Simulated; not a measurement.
# ClH3NOSTa: single points with varied inputs, part 2 of 2

Gaussian basis; the settings change from run to run.

## Step 6: B3LYP/x2c-TZVPPall

This run has unrestricted orbitals.

in.yaml reads:

```yaml
crystal:
  periodic: [false, false, false]
  atoms:
    - {symbol: N, position_ang: [-0.817838, 1.233075, -0.062547]}
    - {symbol: Ta, position_ang: [0.444220, -0.225766, 0.256569]}
    - {symbol: O, position_ang: [0.332071, -1.451162, -1.172611]}
    - {symbol: S, position_ang: [-0.141051, -1.122235, 2.129620]}
    - {symbol: Cl, position_ang: [2.597576, 0.599407, 0.361678]}
    - {symbol: H, position_ang: [-0.895008, 1.717765, -0.946855]}
    - {symbol: H, position_ang: [-1.509948, 1.567129, 0.590866]}
    - {symbol: H, position_ang: [0.082279, -2.375312, -1.212520]}
basis:
  gaussian: {orbitals: x2c-TZVPPall}
magnetization: {spin_polarized: true, initial_magnetization: 0}
hamiltonian: {xc: {name: B3LYP}}
```

Started as:

```bash
$ dft run in.yaml --threads 4 --pin off --events-out ev --progress --plain --max-ram 10444MiB
```

Output:

```text
Functional definition: B3LYP
  name "B3LYP"
  cite "Stephens, Devlin, Chabalowski & Frisch, J. Phys. Chem. 98, 11623 (1994) doi:10.1021/j100096a001"
  cite "Becke, Phys. Rev. A 38, 3098 (1988) doi:10.1103/PhysRevA.38.3098"
  cite "Lee, Yang & Parr, Phys. Rev. B 37, 785 (1988) doi:10.1103/PhysRevB.37.785"
  cite "Vosko, Wilk & Nusair, Can. J. Phys. 58, 1200 (1980) doi:10.1139/p80-159"
  parameter a0 = 0.2
  parameter ax = 0.72
  parameter ac = 0.81
  exchange = (1 - a0 - ax)*slater_x + ax*b88_x + a0*exact_x
  correlation = (1 - ac)*vwn_rpa_c + ac*lyp_c
2039 factors; their error is unknown
mean field evaluation 1: about -451710.1931 eV, gradient 6.8e1 eV
mean field evaluation 2: about -451615.6623 eV, gradient 1.7e2 eV
mean field evaluation 4: about -451722.7079 eV, gradient 2.4e1 eV
mean field evaluation 8: about -451725.1536 eV, gradient 2.7e-1 eV
mean field evaluation 16: about -451725.6290 eV, gradient 2.2e-3 eV
mean field -451725.62904700 eV, -16600.6106768487 hartree, gradient 3.4e-5 eV, S^2 0.000000; 0 other end points of the search recorded, 0 dependent functions left out
reference -451725.62934605 eV, -16600.6106878385 hartree; 62, 62 occupied and 223, 223 virtual orbitals, 2039 factors
Total energy: -451725.62934605 eV, -16600.6106878385 hartree
Relativity: scalar
```

Run time: 10 s. Hardware: 4 threads of Intel Xeon 6975P-C, shared host; peak memory 1.9 GiB.

⟨S²⟩ 0.000.

## Step 7: SPW92/def2-TZVPD

This run has atoms shaken by 0.08 Å, density fitting with def2-universal-jkfit.

in.yaml reads:

```yaml
crystal:
  periodic: [false, false, false]
  atoms:
    - {symbol: N, position_ang: [-0.933068, 1.203493, -0.243721]}
    - {symbol: Ta, position_ang: [0.505825, -0.235656, 0.292822]}
    - {symbol: O, position_ang: [0.242675, -1.499563, -1.137440]}
    - {symbol: S, position_ang: [-0.158164, -1.167403, 2.079600]}
    - {symbol: Cl, position_ang: [2.579326, 0.667307, 0.136223]}
    - {symbol: H, position_ang: [-0.916180, 1.682534, -0.791006]}
    - {symbol: H, position_ang: [-1.486010, 1.643800, 0.595869]}
    - {symbol: H, position_ang: [0.066452, -2.368509, -1.159679]}
basis:
  gaussian: {orbitals: def2-TZVPD, fitting: {mean_field: def2-universal-jkfit}}
hamiltonian: {xc: {name: SPW92}}
```

The command is unchanged.

Output:

```text
Functional definition: SPW92
  name "SPW92"
  cite "Dirac, Proc. Camb. Phil. Soc. 26, 376 (1930) doi:10.1017/S0305004100016108"
  cite "Slater, Phys. Rev. 81, 385 (1951) doi:10.1103/PhysRev.81.385"
  cite "Perdew & Wang, Phys. Rev. B 45, 13244 (1992) doi:10.1103/PhysRevB.45.13244"
  exchange = slater_x
  correlation = pw_c
691 factors; integrals over basis functions are off by at most 8.8e-1 eV
mean field evaluation 1: about -28370.1451 eV, gradient 1.1e2 eV
mean field evaluation 2: about -28134.7117 eV, gradient 3.0e2 eV
mean field evaluation 4: about -28382.8039 eV, gradient 6.5e1 eV
mean field evaluation 8: about -28392.7913 eV, gradient 2.8e0 eV
mean field evaluation 16: about -28392.8109 eV, gradient 3.7e-4 eV
mean field -28392.81090246 eV, -1043.4165553271 hartree, gradient 3.4e-5 eV, S^2 0.000000; 0 other end points of the search recorded, 0 dependent functions left out
reference -28392.81097872 eV, -1043.4165581294 hartree; 32, 32 occupied and 207, 207 virtual orbitals, 691 factors
Total energy: -28392.81097872 eV, -1043.4165581294 hartree
```

Run time: 0.8 s. Hardware: 4 threads of Intel Xeon 6975P-C, shared host.

## Step 8: CCSD/def2-mTZVPP

in.yaml reads:

```yaml
crystal:
  periodic: [false, false, false]
  atoms:
    - {symbol: N, position_ang: [-0.817838, 1.233075, -0.062547]}
    - {symbol: Ta, position_ang: [0.444220, -0.225766, 0.256569]}
    - {symbol: O, position_ang: [0.332071, -1.451162, -1.172611]}
    - {symbol: S, position_ang: [-0.141051, -1.122235, 2.129620]}
    - {symbol: Cl, position_ang: [2.597576, 0.599407, 0.361678]}
    - {symbol: H, position_ang: [-0.895008, 1.717765, -0.946855]}
    - {symbol: H, position_ang: [-1.509948, 1.567129, 0.590866]}
    - {symbol: H, position_ang: [0.082279, -2.375312, -1.212520]}
basis:
  gaussian: {orbitals: def2-mTZVPP}
hamiltonian: {xc: {name: HF}}
correlation: {method: ccsd}
```

Launched as before.

Output:

```text
Functional definition: HF
  name "HF"
  cite "Fock, Z. Phys. 61, 126 (1930) doi:10.1007/BF01340294"
  parent pbe
  exchange = exact_x
  correlation = 0
1494 factors; integrals over basis functions are off by at most 1.2e-3 eV
mean field evaluation 1: about -28422.8810 eV, gradient 5.5e1 eV
mean field evaluation 2: about -28422.9082 eV, gradient 5.5e1 eV
mean field evaluation 4: about -28429.0236 eV, gradient 7.0e0 eV
mean field evaluation 8: about -28429.1639 eV, gradient 6.0e-1 eV
mean field evaluation 16: about -28428.9798 eV, gradient 7.0e0 eV
mean field -28429.16524620 eV, -1044.7525528177 hartree, gradient 7.7e-6 eV, S^2 0.000000; 0 other end points of the search recorded, 0 dependent functions left out
12 core orbitals not correlated: weight in the atoms' cores, before any rotation towards them, 1.000 or more for the frozen orbitals, at most 0.000 for the correlated occupied ones
reference -28429.16524620 eV, -1044.7525528177 hartree; 20, 20 occupied and 121, 121 virtual orbitals, 1494 factors
second order -27.74697605 eV of doubles, -0.00000000 eV of singles
cycle   1  -26.75528913 eV  change    9.9e-1 eV  update   1.9e-1
cycle   2  -27.52110725 eV  change   -7.7e-1 eV  update   9.3e-2
cycle   3  -27.76472200 eV  change   -2.4e-1 eV  update   2.8e-2
cycle   4  -27.76961126 eV  change   -4.9e-3 eV  update   1.0e-2
cycle   5  -27.76188991 eV  change    7.7e-3 eV  update   3.3e-3
cycle   6  -27.76248125 eV  change   -5.9e-4 eV  update   1.4e-3
cycle   7  -27.76220980 eV  change    2.7e-4 eV  update   5.0e-4
cycle   8  -27.76198578 eV  change    2.2e-4 eV  update   2.0e-4
cycle   9  -27.76209828 eV  change   -1.1e-4 eV  update   8.1e-5
cycle  10  -27.76216549 eV  change   -6.7e-5 eV  update   2.9e-5
cycle  11  -27.76211523 eV  change    5.0e-5 eV  update   1.4e-5
cycle  12  -27.76211834 eV  change   -3.1e-6 eV  update   6.1e-6
Total energy: -28456.92736454 eV, -1045.7727918488 hartree
```

Run time: 6 s. Hardware: 4 threads of Intel Xeon 6975P-C, shared host; peak memory 1.5 GiB.

T1 0.016.

## Step 9: PBE-QIDH/x2c-TZVPPall

This run has charge -1, multiplicity 2, atoms shaken by 0.03 Å, finite nuclei, high accuracy.

in.yaml reads:

```yaml
crystal:
  periodic: [false, false, false]
  atoms:
    - {symbol: N, position_ang: [-0.771252, 1.230181, -0.051301]}
    - {symbol: Ta, position_ang: [0.437314, -0.239925, 0.241929]}
    - {symbol: O, position_ang: [0.396774, -1.456286, -1.175150]}
    - {symbol: S, position_ang: [-0.145986, -1.130830, 2.142150]}
    - {symbol: Cl, position_ang: [2.604466, 0.617619, 0.353241]}
    - {symbol: H, position_ang: [-0.862974, 1.684878, -0.927533]}
    - {symbol: H, position_ang: [-1.511503, 1.580973, 0.642655]}
    - {symbol: H, position_ang: [0.084094, -2.314795, -1.199800]}
basis:
  gaussian: {orbitals: x2c-TZVPPall, nuclear_model: gaussian}
total_charge: -1
magnetization: {spin_polarized: true, initial_magnetization: 1}
hamiltonian: {xc: {name: PBE-QIDH}}
accuracy: high
```

Launched as before.

Output:

```text
Functional definition: PBE-QIDH
  name "PBE-QIDH"
  cite "Brémond, Sancho-García, Pérez-Jiménez & Adamo, J. Chem. Phys. 141, 031101 (2014) doi:10.1063/1.4890314"
  cite "Perdew, Burke & Ernzerhof, Phys. Rev. Lett. 77, 3865 (1996) doi:10.1103/PhysRevLett.77.3865"
  parameter a = 3^(-1/3)
  parameter c = 1/3
  exchange = (1 - a)*pbe_x + a*exact_x
  correlation = (1 - c)*pbe_c + c*(mp2_os + mp2_ss)
4687 factors; integrals over basis functions are off by at most 4.7e-8 eV
mean field evaluation 1: about -451577.0343 eV, gradient 4.1e1 eV
mean field evaluation 2: about -451577.2253 eV, gradient 4.1e1 eV
mean field evaluation 4: about -451583.9969 eV, gradient 9.4e0 eV
mean field evaluation 8: about -451584.7226 eV, gradient 2.3e0 eV
mean field evaluation 16: about -451585.3168 eV, gradient 9.7e-1 eV
mean field evaluation 32: about -451585.3177 eV, gradient 1.7e0 eV
mean field -451585.33585074 eV, -16595.4549969801 hartree, gradient 3.9e-8 eV, S^2 0.757229; 6 other end points of the search recorded, 0 dependent functions left out
35 core orbitals not correlated: weight in the atoms' cores, before any rotation towards them, 1.000 or more for the frozen orbitals, at most 0.000 for the correlated occupied ones
reference -451585.33585243 eV, -16595.4549970424 hartree; 28, 27 occupied and 222, 223 virtual orbitals, 4687 factors
second order -42.77028441 eV of doubles, -0.00000000 eV of singles
Total energy: -451599.59261390 eV, -16595.9789233629 hartree
Relativity: scalar
```

Wall time 79 s (4 threads of Intel Xeon 6975P-C, shared host); peak memory 3.6 GiB.

⟨S²⟩ 0.757.

## Step 10: The runs in one table

| level | charge | multiplicity | geometry | functions | energy (eV) | time |
| --- | --- | --- | --- | --- | --- | --- |
| wB97M-V/def2-SVP | 0 | 1 | relaxed | 111 | -28486.903 | 3.7 s |
| rPW86-PBE/def2-mTZVPP | 0 | 1 | relaxed | 153 | -28534.456 | 2 s |
| wB97M-V/def2-TZVPD | 0 | 1 | shaken | 239 | -28499.491 | 5 s |
| BLYP/def2-TZVPP | 0 | 1 | relaxed, point charge | 244 | -28504.698 | 1.6 s |
| B3LYP/x2c-TZVPPall | 0 | 1 | relaxed | 285 | -451725.629 | 10 s |
| SPW92/def2-TZVPD | 0 | 1 | shaken | 239 | -28392.811 | 0.8 s |
| CCSD/def2-mTZVPP | 0 | 1 | relaxed | 153 | -28456.927 | 6 s |
| PBE-QIDH/x2c-TZVPPall | -1 | 2 | shaken | 285 | -451599.593 | 79 s |

## Step 11: Results

The summary covers parts 1 to 2.

```
                                         quantity                        value
                                             runs                            8
                                         quickest      SPW92/def2-TZVPD, 0.8 s
                                          slowest  PBE-QIDH/x2c-TZVPPall, 79 s
spread of total energies, same state and geometry                  423268.7 eV
                  dipole, same state and geometry               3.40 to 3.62 D
```

Run time spans a factor of 99, from SPW92/def2-TZVPD to PBE-QIDH/x2c-TZVPPall. The jobs differ in tasks and options as well as level. Total energies at one charge and spin differ by 423269 eV between levels, so only differences within one level mean anything. Some of these runs are scalar-relativistic and others not, which shifts the totals of all-electron atoms past neon by several eV an atom and more; core potentials, where a basis has them, take the core out of the total altogether. At the PBE0-D4/def2-TZVP geometry and in the same state, the sound runs without point charges leave forces up to 1.12 eV/Å (rPW86-PBE/def2-mTZVPP).
